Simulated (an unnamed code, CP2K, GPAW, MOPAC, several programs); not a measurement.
# What each method gives for AlInSb2 (P-4m2)

A 4-atom cell of AlInSb2 (P-4m2) from a materials database, relaxed with r2SCAN in the unnamed code, was computed with several methods. The symmetry is P-4m2 (No. 115, tetragonal); a = 4.498 Å, c = 6.359 Å in the conventional setting, 32.16 Å³ an atom. Al is surrounded by 4 Sb at 2.69 Å; In is surrounded by 4 Sb at 2.82 Å; Sb is surrounded by 2 Al at 2.69 Å and 2 In at 2.82 Å. Calculated for a static, non-magnetic cell.

```
Al In Sb
1.0
     4.49789    0.00000    0.00000
     0.00000    4.49789    0.00000
     0.00000    0.00000    6.35852
Al In Sb
1 1 2
Direct
  0.00000 0.00000 0.00000
  0.50000 0.50000 0.50000
  0.00000 0.50000 0.23303
  0.50000 0.00000 0.76697
```

Gaps and times are for a single point on this cell; volume and bulk modulus come from each method's own relaxation or energy curve at fixed shape, which is too stiff where a cell has free coordinates or axes. Times are rough, from shared hosts (Arm Neoverse N1), and each method has its own mesh and cell size. A double dagger marks a value from a curve with shape and coordinates held. PM7 (MOPAC): levels, charges or heat of formation failed a check of plausibility, so no values are given. PM6 (MOPAC), PM7 (MOPAC) treat a cluster of cells at its zone centre, which samples few k points: where these miss a band edge, the gap comes out too large for that reason alone. Gaps from k meshes are read at a limited set of points (mesh, symmetry points, PBE's band edges), so each method's own least gap may be somewhat smaller. xTB and the PM methods were fitted mostly to molecules, and can miss a solid's gap by electronvolts. Minimal bases can be far off for gaps. GLLB-SC's gap includes the derivative discontinuity. d marks a direct gap, i an indirect one (no mark: not told apart), a dash a value that wasn't computed or didn't pass its checks.

```tsv
method	kind	gap (eV)	own volume (Å³/atom)	bulk modulus (GPa)	atoms computed	processor time
light PBE (260 eV and a coarse mesh)	light plane-wave	0.38 d	–	–	4	3 s
PM6 (MOPAC)	semi-empirical	5.77	–	–	32	–
PBE/SZV (CP2K)	small basis	0.68 d	33.63‡	47‡	4	–
PBE/single zeta (GPAW)	small basis	0.35 d	–	–	4	–
PBE	semilocal	0.46 d	33.10	42‡	4	23 s
PBE/DZVP (CP2K)	small basis	0.49 d	33.36‡	42‡	4	–
PM7 (MOPAC)	semi-empirical	–	–	–	32	–
r2SCAN	semilocal	0.95 d	32.16	50‡	4	53 s
GLLB-SC (GPAW)	model potential	1.12	–	–	4	–
```

Against r2SCAN (0.95 eV) and with closed or daggered gaps left aside, the nearest gap at the points sampled is that of GLLB-SC (GPAW) (+0.17 eV) and the farthest that of PM6 (MOPAC) (+4.82 eV). r2SCAN is only a yardstick of convenience: semilocal gaps usually lie below measured ones, which GLLB-SC and hybrids aim to mend.

Volumes against r2SCAN's: PBE +2.9 %.

Runs without a result: GFN1-xTB (tblite) (single point), GFN2-xTB (tblite) (single point).

Spin-orbit coupling is left out, which matters wherever the heavy atoms make up the band edges.
